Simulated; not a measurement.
# C₂H₆NOSb: a spread of methods and bases, part 2 of 2

Gaussian basis; the settings change from run to run. The steps go on from the part before.

### Step 7. RPBE/x2c-TZVPPall

Set apart from the defaults: D3(BJ) dispersion, high accuracy.

in.yaml reads:

```yaml
crystal:
  periodic: [false, false, false]
  atoms:
    - {symbol: C, position_ang: [-1.163292, -0.715819, 0.058839]}
    - {symbol: C, position_ang: [0.027633, -0.183674, 0.795182]}
    - {symbol: O, position_ang: [-0.160968, -0.229177, 2.133696]}
    - {symbol: N, position_ang: [1.104161, 0.285309, 0.334843]}
    - {symbol: Sb, position_ang: [1.526068, 0.293377, -1.656087]}
    - {symbol: H, position_ang: [-1.637056, 0.093516, -0.502466]}
    - {symbol: H, position_ang: [-0.850826, -1.476057, -0.661500]}
    - {symbol: H, position_ang: [-1.892626, -1.148563, 0.740665]}
    - {symbol: H, position_ang: [0.641628, 0.144762, 2.524153]}
    - {symbol: H, position_ang: [2.365052, 1.777759, -1.548914]}
    - {symbol: H, position_ang: [0.105627, 1.101665, -2.197911]}
basis:
  gaussian: {orbitals: x2c-TZVPPall}
hamiltonian: {xc: {name: RPBE}, dispersion: d3bj}
accuracy: high
output: {forces: true}
```

Command:

```bash
> dft run in.yaml --threads 4 --pin off --events-out ev --progress --plain --max-ram 10444MiB
```

Log:

```text
Functional definition: RPBE
  name "RPBE"
  cite "Hammer, Hansen & Nørskov, Phys. Rev. B 59, 7413 (1999) doi:10.1103/PhysRevB.59.7413"
  cite "Perdew, Burke & Ernzerhof, Phys. Rev. Lett. 77, 3865 (1996) doi:10.1103/PhysRevLett.77.3865"
  parameter kappa = 0.804
  parameter beta = 0.06672455060314922
  exchange = rpbe_x(kappa = kappa, mu = beta*pi^2/3)
  correlation = pbe_c(beta = beta)
4838 factors; integrals over basis functions are off by at most 2.2e-8 eV
mean field evaluation 1: about -182051.8502 eV, gradient 8.4e1 eV
mean field evaluation 2: about -181911.0999 eV, gradient 2.1e2 eV
mean field evaluation 4: about -182066.1165 eV, gradient 1.6e1 eV
mean field evaluation 8: about -182066.5887 eV, gradient 8.6e-1 eV
mean field evaluation 16: about -182066.5816 eV, gradient 1.0e-3 eV
mean field -182066.58155920 eV, -6690.8234631391 hartree, gradient 5.0e-8 eV, S^2 0.000000; 0 other end points of the search recorded, 0 dependent functions left out
the calculation of the forces begins
reference -182066.58156312 eV, -6690.8234632833 hartree; 42, 42 occupied and 226, 226 virtual orbitals, 4838 factors
Total energy: -182067.98706634 eV, -6690.8751145739 hartree
Relativity: scalar
Atom 0 at    -1.163292    -0.715819     0.058839 Å, force    -0.106970    -0.049757    -0.088443 eV/Å
Atom 1 at     0.027633    -0.183674     0.795182 Å, force    -0.445268    -0.231927    -0.396307 eV/Å
Atom 2 at    -0.160968    -0.229177     2.133696 Å, force    -0.565737    -0.233925     0.808811 eV/Å
Atom 3 at     1.104161     0.285309     0.334843 Å, force     0.896257     0.458824     0.045127 eV/Å
Atom 4 at     1.526068     0.293377    -1.656087 Å, force     0.074478    -0.450304    -0.346114 eV/Å
Atom 5 at    -1.637056     0.093516    -0.502466 Å, force    -0.071598     0.153736    -0.123086 eV/Å
Atom 6 at    -0.850826    -1.476057    -0.661500 Å, force     0.087143    -0.119401    -0.149326 eV/Å
Atom 7 at    -1.892626    -1.148563     0.740665 Å, force    -0.169085    -0.096258     0.125338 eV/Å
Atom 8 at     0.641628     0.144762     2.524153 Å, force     0.395714     0.183777     0.170419 eV/Å
Atom 9 at     2.365052     1.777759    -1.548914 Å, force     0.112329     0.245126     0.028165 eV/Å
Atom 10 at     0.105627     1.101665    -2.197911 Å, force    -0.207264     0.140110    -0.074582 eV/Å
Dipole moment:    -0.128334    -0.131405    -0.090850 e Å
```

Wall time 57 s (4 threads, shared host); peak memory 2 GiB.

Largest force 1.014 eV/Å, dipole 0.98 D.

### Step 8. SVWN5/x2c-TZVPPall

Options: multiplicity 3, restricted open-shell orbitals.

in.yaml, as its differences from that of step 7:

```diff
@@ -16,4 +16,4 @@
   gaussian: {orbitals: x2c-TZVPPall}
-hamiltonian: {xc: {name: RPBE}, dispersion: d3bj}
-accuracy: high
+magnetization: {spin_polarized: false, initial_magnetization: 2}
+hamiltonian: {xc: {name: SVWN5}}
 output: {forces: true}
```

Launched as before.

Log:

```text
Functional definition: SVWN5
  name "SVWN5"
  cite "Dirac, Proc. Camb. Phil. Soc. 26, 376 (1930) doi:10.1017/S0305004100016108"
  cite "Slater, Phys. Rev. 81, 385 (1951) doi:10.1103/PhysRev.81.385"
  cite "Vosko, Wilk & Nusair, Can. J. Phys. 58, 1200 (1980) doi:10.1139/p80-159"
  exchange = slater_x
  correlation = vwn5_c
1503 factors; their error is unknown
mean field evaluation 1: about -181821.9048 eV, gradient 1.0e2 eV
mean field evaluation 2: about -181387.0584 eV, gradient 3.6e2 eV
mean field evaluation 4: about -181817.8634 eV, gradient 1.0e2 eV
mean field evaluation 8: about -181850.0472 eV, gradient 2.9e0 eV
mean field evaluation 16: about -181850.0521 eV, gradient 8.0e-2 eV
mean field evaluation 32: about -181850.0521 eV, gradient 5.5e-6 eV
mean field evaluation 64: about -181849.0101 eV, gradient 6.2e-1 eV
mean field evaluation 96: about -181806.5491 eV, gradient 7.0e1 eV
mean field -181850.05207500 eV, -6682.8661513637 hartree, gradient 2.2e-5 eV, S^2 2.000000; 9 other end points of the search recorded, 0 dependent functions left out
the calculation of the forces begins
reference -181850.05211184 eV, -6682.8661527178 hartree; 43, 41 occupied and 225, 227 virtual orbitals, 1503 factors
Total energy: -181850.05211184 eV, -6682.8661527178 hartree
Relativity: scalar
Atom 0 at    -1.163292    -0.715819     0.058839 Å, force     0.582075     0.274452     0.314028 eV/Å
Atom 1 at     0.027633    -0.183674     0.795182 Å, force    -1.568804    -0.278984     0.687091 eV/Å
Atom 2 at    -0.160968    -0.229177     2.133696 Å, force    -0.589125    -0.265614    -0.301744 eV/Å
Atom 3 at     1.104161     0.285309     0.334843 Å, force     0.437024     0.427207     0.999927 eV/Å
Atom 4 at     1.526068     0.293377    -1.656087 Å, force     0.079015     0.098310    -2.457005 eV/Å
Atom 5 at    -1.637056     0.093516    -0.502466 Å, force    -0.067250     0.103775    -0.168586 eV/Å
Atom 6 at    -0.850826    -1.476057    -0.661500 Å, force     0.246695    -0.227599    -0.375176 eV/Å
Atom 7 at    -1.892626    -1.148563     0.740665 Å, force    -0.147962    -0.106373     0.368818 eV/Å
Atom 8 at     0.641628     0.144762     2.524153 Å, force     0.639956     0.238471     0.340845 eV/Å
Atom 9 at     2.365052     1.777759    -1.548914 Å, force     0.596120     0.083945     0.539831 eV/Å
Atom 10 at     0.105627     1.101665    -2.197911 Å, force    -0.207743    -0.347590     0.051971 eV/Å
Dipole moment:    -0.185067    -0.105203     0.147347 e Å
```

Wall time 33 s (4 threads, shared host); peak memory 0.61 GiB.

Largest force 2.460 eV/Å, dipole 1.24 D.

### Step 9. PBE0-DH/def2-SVP

This run has unrestricted orbitals, atoms shaken by 0.15 Å, a grid of angular degree 11.

in.yaml reads:

```yaml
crystal:
  periodic: [false, false, false]
  atoms:
    - {symbol: C, position_ang: [-1.396885, -0.876694, 0.058981]}
    - {symbol: C, position_ang: [-0.041050, -0.029509, 0.713032]}
    - {symbol: O, position_ang: [-0.158570, -0.495641, 2.295633]}
    - {symbol: N, position_ang: [1.331582, 0.407162, 0.062261]}
    - {symbol: Sb, position_ang: [1.266470, 0.348853, -1.778782]}
    - {symbol: H, position_ang: [-1.664752, 0.001286, -0.602997]}
    - {symbol: H, position_ang: [-0.699857, -1.116295, -0.835571]}
    - {symbol: H, position_ang: [-1.977263, -0.940489, 0.570744]}
    - {symbol: H, position_ang: [0.564110, 0.209369, 2.714397]}
    - {symbol: H, position_ang: [2.367500, 1.723805, -1.554050]}
    - {symbol: H, position_ang: [-0.175468, 1.062287, -2.114096]}
basis:
  gaussian: {orbitals: def2-SVP, final_grid: {core_spheres: 5, valence_spheres: 4, degree: 11}}
magnetization: {spin_polarized: true, initial_magnetization: 0}
hamiltonian: {xc: {name: PBE0-DH}}
output: {forces: true}
```

The command is unchanged.

Log:

```text
Functional definition: PBE0-DH
  name "PBE0-DH"
  cite "Brémond & Adamo, J. Chem. Phys. 135, 024106 (2011) doi:10.1063/1.3604569"
  cite "Perdew, Burke & Ernzerhof, Phys. Rev. Lett. 77, 3865 (1996) doi:10.1103/PhysRevLett.77.3865"
  parameter a = 1/2
  parameter c = 1/8
  exchange = (1 - a)*pbe_x + a*exact_x
  correlation = (1 - c)*pbe_c + c*(mp2_os + mp2_ss)
1205 factors; integrals over basis functions are off by at most 1.5e-3 eV
mean field evaluation 1: about -12210.4278 eV, gradient 3.9e1 eV
mean field evaluation 2: about -12210.4383 eV, gradient 3.9e1 eV
mean field evaluation 4: about -12216.5871 eV, gradient 1.2e1 eV
mean field evaluation 8: about -12217.3209 eV, gradient 2.8e-1 eV
mean field evaluation 16: about -12217.3213 eV, gradient 4.1e-4 eV
mean field evaluation 32: about -12217.3919 eV, gradient 5.6e-6 eV
mean field -12217.39185202 eV, -448.9808693163 hartree, gradient 2.2e-6 eV, S^2 0.343929; 4 other end points of the search recorded, 0 dependent functions left out
8 core orbitals not correlated: weight in the atoms' cores, before any rotation towards them, 1.000 or more for the frozen orbitals, at most 0.000 for the correlated occupied ones
reference -12217.39186850 eV, -448.9808699217 hartree; 20, 20 occupied and 84, 84 virtual orbitals, 1205 factors
second order -27.28001654 eV of doubles, -0.00000000 eV of singles
the calculation of the forces begins
Total energy: -12220.80187056 eV, -449.1061851862 hartree
Atom 0 at    -1.396885    -0.876694     0.058981 Å, force    28.451152     9.813236   -22.546003 eV/Å
Atom 1 at    -0.041050    -0.029509     0.713032 Å, force     4.181621    -2.648557     1.485483 eV/Å
Atom 2 at    -0.158570    -0.495641     2.295633 Å, force     3.868927     5.520718    -3.787287 eV/Å
Atom 3 at     1.331582     0.407162     0.062261 Å, force    -9.170403    -2.817606    10.781950 eV/Å
Atom 4 at     1.266470     0.348853    -1.778782 Å, force     2.386615     0.012892    -5.567331 eV/Å
Atom 5 at    -1.664752     0.001286    -0.602997 Å, force    -0.847635    -0.159439     0.688113 eV/Å
Atom 6 at    -0.699857    -1.116295    -0.835571 Å, force    -2.037230    -2.562978     1.577010 eV/Å
Atom 7 at    -1.977263    -0.940489     0.570744 Å, force   -22.326984    -4.723606    20.110787 eV/Å
Atom 8 at     0.564110     0.209369     2.714397 Å, force    -2.757185    -3.044749    -1.421552 eV/Å
Atom 9 at     2.367500     1.723805    -1.554050 Å, force    -0.719771    -0.349678    -1.081695 eV/Å
Atom 10 at    -0.175468     1.062287    -2.114096 Å, force    -1.029107     0.959768    -0.239475 eV/Å
Dipole moment:    -0.324857     0.104477    -0.257728 e Å
```

Wall time 20 s (4 threads, shared host).

Largest force 37.604 eV/Å, dipole 2.05 D, ⟨S²⟩ 0.344. The spin excess of 0.34 shows a contaminated determinant.

### Step 10. The runs in one table

```csv
level,charge,multiplicity,geometry,functions,energy (eV),time
B2PLYP/x2c-TZVPPall,0,1,relaxed,268,-182042.980,29 s
B97M-V/def2-mTZVPP,1,2,relaxed,152,-12238.705,27 s
MP2/ANO-RCC-VTZP,0,1,relaxed,272,-181989.560,99 s
CAM-B3LYP/def2-TZVP,0,1,"relaxed, point charge",210,-12245.846,15 s
RPA/def2-TZVPP,0,1,relaxed,258,-12221.724,17 s
RPBE/x2c-TZVPPall,0,1,relaxed,268,-182067.987,57 s
SVWN5/x2c-TZVPPall,0,3,relaxed,268,-181850.052,33 s
PBE0-DH/def2-SVP,0,1,shaken,112,-12220.802,20 s
```

### Step 11. What came out

This closing draws on all 2 parts.

| quantity | value |
| --- | --- |
| runs | 8 |
| quickest | CAM-B3LYP/def2-TZVP, 15 s |
| slowest | MP2/ANO-RCC-VTZP, 99 s |
| spread of total energies, same state and geometry | 169846.3 eV |
| dipole, same state and geometry | 0.98 to 1.14 D |

In words: MP2/ANO-RCC-VTZP took 7 times as long as CAM-B3LYP/def2-TZVP. The jobs differ in tasks and options as well as level. The totals spread over 169846 eV; they can't be compared across methods or bases. Some of these runs are scalar-relativistic and others not, which shifts the totals of all-electron atoms past neon by eV; core potentials, where a basis has them, take the core out of the total altogether. At the PBE0-D4/def2-TZVP geometry and in the same state, runs without warnings or point charges leave forces up to 1.01 eV/Å (RPBE/x2c-TZVPPall), against 37.6 eV/Å where the atoms were moved.
